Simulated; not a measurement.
**SrTl: stress in a strained cell**

Aim: deform SrTl (zz strain of -2 %) and compute stress, forces and field gradients with LAPW, PAW and all-electron datasets made for the crystal.

Computed with an electronic-structure code (DFT LDA, scalar-relativistic, unless a step's input says otherwise).

## (1) The system as given

It takes space group Pm-3m (No. 221, cubic). The conventional cell has a = 4.032 Å, b = 4.032 Å, c = 4.032 Å, α = 90.00°, β = 90.00°, γ = 90.00°. Sr (site symmetry m-3m) is surrounded by 8 Tl at 3.49 Å. Around Tl (site symmetry m-3m) lie 8 Sr at 3.49 Å.

As a file:

```cif
data_structure
_symmetry_space_group_name_H-M 'P 1'
_symmetry_Int_Tables_number 1
_cell_length_a 4.0320
_cell_length_b 4.0320
_cell_length_c 4.0320
_cell_angle_alpha 90.000
_cell_angle_beta 90.000
_cell_angle_gamma 90.000
_cell_volume 65.55
loop_
_atom_site_label
_atom_site_type_symbol
_atom_site_fract_x
_atom_site_fract_y
_atom_site_fract_z
_atom_site_occupancy
Sr1 Sr 0.00000 0.00000 0.00000 1
Tl1 Tl 0.50000 0.50000 0.50000 1
```

Atoms are numbered in the order of the input: Sr1, Tl2.

## (2) After the deformation

Space group Pm-3m before, P4/mmm after.

## (3) LAPW, all electrons

input.yaml

```yaml
crystal:
  lattice:
    - [4.032, 0.0, 0.0]
    - [0.0, 4.032, 0.0]
    - [0.0, 0.0, 3.95136]
  atoms:
    - { symbol: Sr, position: [0.0, 0.0, 0.0] }
    - { symbol: Tl, position: [0.5, 0.5, 0.5] }
kpoints:
  mp_grid: { grid: [8, 8, 8] }
  band_path:
    path:
      - [0.0, 0.0, 0.0]
      - [0.0, 0.5, 0.0]
      - [0.5, 0.5, 0.0]
      - [0.0, 0.0, 0.0]
      - [0.0, 0.0, 0.5]
      - [0.0, 0.5, 0.5]
      - [0.5, 0.5, 0.5]
      - [0.0, 0.0, 0.5]
      - [0.0, 0.5, 0.0]
    npoints: 5
scf:
  occupations: { method: fermi_dirac, width: 0.05 }
hamiltonian:
  xc: lda
  pseudopotentials: { kind: all_electron, lapw: { basis_error: 0.0005 } }
output:
  forces: true
  stress: true
  eigenvalues: true
```

The run is started by

```console
dft run input.yaml --threads 1 --pin off --max-ram 3072MiB --backend cpu --events-out ev --progress --plain --runs-dir out
```

Output, cut to the lines that bear on the results:

```text
LAPW: plane waves up to 6.273 Å⁻¹, error target 5.0e-4 eV per atom; small_component_spin mean_spin; Sr in spheres of 1.633 Å, 26 of its electrons in bands, Dirac shells []; Tl in spheres of 1.836 Å, 35 of its electrons in bands, Dirac shells []
[...]
Pseudopotentials: kind: all_electron
Pseudopotential: Sr, LAPW, valence charge 26, Koelling and Harmon's equation, gaussian nucleus
Pseudopotential: Tl, LAPW, valence charge 35, Koelling and Harmon's equation, gaussian nucleus
Functional definition: SPW92
[...]
Crystal: 2 atoms, lattice volume = 64.237 Å³
Basis set: ecut = 149.9342705373485 eV, 255 PW (Γ), exchange–correlation at level 2
Bands: 37, of which v1, the nominal top of the filled ones, is band 31 counted from 1 (30 counted from 0)
Symmetry: 16 space group operations
Space group: P4/mmm (ITA 123), of the structure as read, at distance tolerance 4.0e-5 Å
k-points: 75 of 512
[...]
SCF iter   1: F=—  HF=-636899.338568 eV  |F-HF|=—  |Δ(HF+E_count)|=         —  Δρ=5.86e-3  dr2=4.10e-2  ethr=6.74e-5  ⟨swp⟩=3.2  Hψ=17226  notcnv=0
[...]
SCF iter   9: F=-636899.262720 eV  HF=-636899.262720 eV  |F-HF|=4.63e-8  |Δ(HF+E_count)|=   1.85e-7  Δρ=7.49e-6  dr2=2.53e-8  ethr=1.87e-10  ⟨swp⟩=2.9  Hψ=8572  notcnv=0
[...]
NSCF: frozen V_eff on 41 k-points
SCF converged after 9 iterations
Free energy (F): -636899.262720 eV
[...]
E sigma→0 (E₀):  -636899.255882 eV
Entropy (-TS):   -0.013676 eV (-6.838 meV/atom)
Fermi energy:    12.045798 eV
[...]
--- Forces (eV/Å), atoms counted from 1 ---
  atom   1  Sr    -0.00000000     0.00000000     0.00000000
  atom   2  Tl     0.00000000     0.00000000     0.00000000
[...]
--- Stress (GPa, compression-positive) ---
       -1.401854       0.000000       0.000000
        0.000000      -1.401854       0.000000
        0.000000       0.000000      -1.095537
  P = ⅓ Tr σ = -1.2997 GPa (-12.997 kbar)
--- Band table (eV; the first three rows and the last of 75) ---
[...]
```

Wall time 22 s (1 thread of Intel Xeon Platinum 8375C at 2.90GHz (Ice Lake), shared host); peak memory 0.45 GiB.

In short: pressure -1.30 GPa; no gap.

## (4) PAW with frozen cores

input.yaml

```yaml
crystal:
  lattice:
    - [4.032, 0.0, 0.0]
    - [0.0, 4.032, 0.0]
    - [0.0, 0.0, 3.95136]
  atoms:
    - { symbol: Sr, position: [0.0, 0.0, 0.0] }
    - { symbol: Tl, position: [0.5, 0.5, 0.5] }
kpoints:
  mp_grid: { grid: [8, 8, 8] }
scf:
  occupations: { method: fermi_dirac, width: 0.05 }
hamiltonian:
  xc: lda
  pseudopotentials: { kind: paw }
output:
  forces: true
  stress: true
  eigenvalues: true
  efg: { contact_densities: true }
```

The run is started by

```console
dft run input.yaml --threads 1 --pin off --max-ram 3072MiB --backend cpu --events-out ev --progress --plain --runs-dir out
```

Output, cut to the lines that bear on the results:

```text
Sr, Tl: output.efg is read without spin–orbit coupling, which moves field gradients at and beside such atoms by some per cent and up to a factor of two; PAW files take it under magnetization.noncollinear and magnetization.spin_orbit
[...]
Pseudopotentials: kind: paw
Pseudopotential: Sr, paw, valence charge 10, recommended cutoff 420 eV (normal)
Pseudopotential: Tl, paw, valence charge 13, recommended cutoff 420 eV (normal)
[... 1 set-up line as earlier in the session ...]
[...]
Crystal: 2 atoms, lattice volume = 64.237 Å³
Basis set: ecut = 420 eV, 1261 PW (Γ)
Bands: 16, of which v1, the nominal top of the filled ones, is band 12 counted from 1 (11 counted from 0)
[... 2 set-up lines as earlier in the session ...]
k-points: 75 of 512
[...]
  atom   1  Sr     0.00000000    -0.00000000    -0.00000000
  atom   2  Tl     0.00000000    -0.00000000    -0.00000000
[...]
--- Stress (GPa, compression-positive) ---
       -1.403312       0.000000       0.000000
        0.000000      -1.403312       0.000000
        0.000000       0.000000      -1.096134
  P = ⅓ Tr σ = -1.3009 GPa (-13.009 kbar)
--- PAW observables at the nuclei: V_zz in 10²¹ V/m², potentials from the cell's mean, atoms counted from 1 ---
  atom   1  Sr V_zz =    +0.320034   η = 0.0000   by run symmetry: allowed
            electrostatic potential = -5511.151367 V   contact ρ = 399276.686564 e/Å³
  atom   2  Tl V_zz =    +2.338182   η = 0.0000   by run symmetry: allowed
            electrostatic potential = -17132.242939 V   contact ρ = 15225144.421770 e/Å³
--- Band table (eV; the first three rows and the last of 75) ---
  k-point 0: bands = ["-26.6741", "-8.6541", "-8.6541", "-8.6398", "-2.4828", "-2.4681", "-2.3502", "-2.3431", "-2.3431", "0.9530", "10.1765", "10.1900", "11.7581", "11.7581", "12.0829", "13.4658"]
[...]
```

Wall time 5.6 s (1 thread of Intel Xeon Platinum 8375C at 2.90GHz (Ice Lake), shared host); peak memory 0.45 GiB.

Result: pressure -1.30 GPa; no gap; Vzz Sr1 0.32 (η = 0.00), Tl2 2.34 (η = 0.00) (10²¹ V/m²).

## (5) Datasets made for this crystal

input.yaml: that of step 4 with these lines changed.

```diff
@@ -14,3 +14,3 @@
   xc: lda
-  pseudopotentials: { kind: paw }
+  pseudopotentials: { kind: all_electron, datasets: crystal }
 output:
```

The run is started by

```console
dft run input.yaml --threads 1 --pin off --max-ram 3072MiB --backend cpu --events-out ev --progress --plain --runs-dir out
```

Output, cut to the lines that bear on the results:

```text
[...]
band count auto-derived: 18 (N_el = 23.0; filled up to band 12; 16 by the electrons, moments and atoms)
Sr, Tl: output.efg is read without spin–orbit coupling, which moves field gradients at and beside such atoms by some per cent and up to a factor of two; PAW files take it under magnetization.noncollinear and magnetization.spin_orbit
[...]
[... 1 set-up line as earlier in the session ...]
Pseudopotential: Sr, paw, valence charge 10, recommended cutoff 240 eV (normal), Koelling and Harmon's equation, gaussian nucleus
Pseudopotential: Tl, paw, valence charge 13, recommended cutoff 240 eV (normal), Koelling and Harmon's equation, gaussian nucleus
[... 1 set-up line as earlier in the session ...]
[...]
Crystal: 2 atoms, lattice volume = 64.237 Å³
Basis set: ecut = 240 eV, 513 PW (Γ)
Bands: 18, of which v1, the nominal top of the filled ones, is band 12 counted from 1 (11 counted from 0)
[...]
--- Forces (eV/Å), atoms counted from 1 ---
  atom   1  Sr     0.00000000     0.00000000     0.00000000
  atom   2  Tl     0.00000000    -0.00000000    -0.00000000
[...]
--- Stress (GPa, compression-positive) ---
       -1.402208       0.000000       0.000000
        0.000000      -1.402208       0.000000
        0.000000       0.000000      -1.096035
  P = ⅓ Tr σ = -1.3002 GPa (-13.002 kbar)
--- PAW observables at the nuclei: V_zz in 10²¹ V/m², potentials from the cell's mean, atoms counted from 1 ---
  atom   1  Sr V_zz =    +0.317969   η = 0.0000   by run symmetry: allowed
            electrostatic potential = -5507.036462 V   contact ρ = 399338.939396 e/Å³
  atom   2  Tl V_zz =    +2.328391   η = 0.0000   by run symmetry: allowed
            electrostatic potential = -17125.769745 V   contact ρ = 15214643.274475 e/Å³
--- Band table (eV; the first three rows and the last of 75) ---
  k-point 0: bands = ["-23.5759", "-5.5575", "-5.5575", "-5.5432", "0.6176", "0.6320", "0.7506", "0.7580", "0.7580", "4.0496", "13.2717", "13.2852", "14.8524", "14.8524", "15.1772", "16.5635"]
[...]
```

Wall time 9 s (1 thread of Intel Xeon Platinum 8375C at 2.90GHz (Ice Lake), shared host); peak memory 0.51 GiB.

Read from it: pressure -1.30 GPa; no gap; Vzz Sr1 0.32 (η = 0.00), Tl2 2.33 (η = 0.00) (10²¹ V/m²).

## (6) Stress and forces compared

Stress (GPa, compression positive):

```csv
method,xx,yy,zz,yz,xz,xy
LAPW,-1.40,-1.40,-1.10,0.00,0.00,0.00
PAW,-1.40,-1.40,-1.10,0.00,0.00,0.00
crystal datasets,-1.40,-1.40,-1.10,0.00,0.00,0.00
```

| method | pressure (GPa) | Vzz Sr1 (10²¹ V/m²) | Vzz Tl2 (10²¹ V/m²) | SCF cycles, all passes |
| --- | --- | --- | --- | --- |
| LAPW | -1.30 | – | – | 9 |
| PAW | -1.30 | 0.32 | 2.34 | 6 |
| crystal datasets | -1.30 | 0.32 | 2.33 | 9 |

## (7) What came out

```
                                 quantity                                              value
                                 pressure  LAPW -1.30, PAW -1.30, crystal datasets -1.30 GPa
largest shear or deviatoric stress (LAPW)                                           0.20 GPa
```

The largest part of the stress beyond the pressure is 0.20 GPa in size, in the zz component; the atoms are carried along and not relaxed. No run of the undeformed cell stands beside it, so the pressure holds what the given cell had before the change. PAW: stress within 0.01 GPa of LAPW. Crystal datasets: stress within 0.01 GPa of LAPW. Spin-orbit coupling is left out, though the cell holds Tl; in elements this heavy it can shift bands and gaps by tenths of an eV.
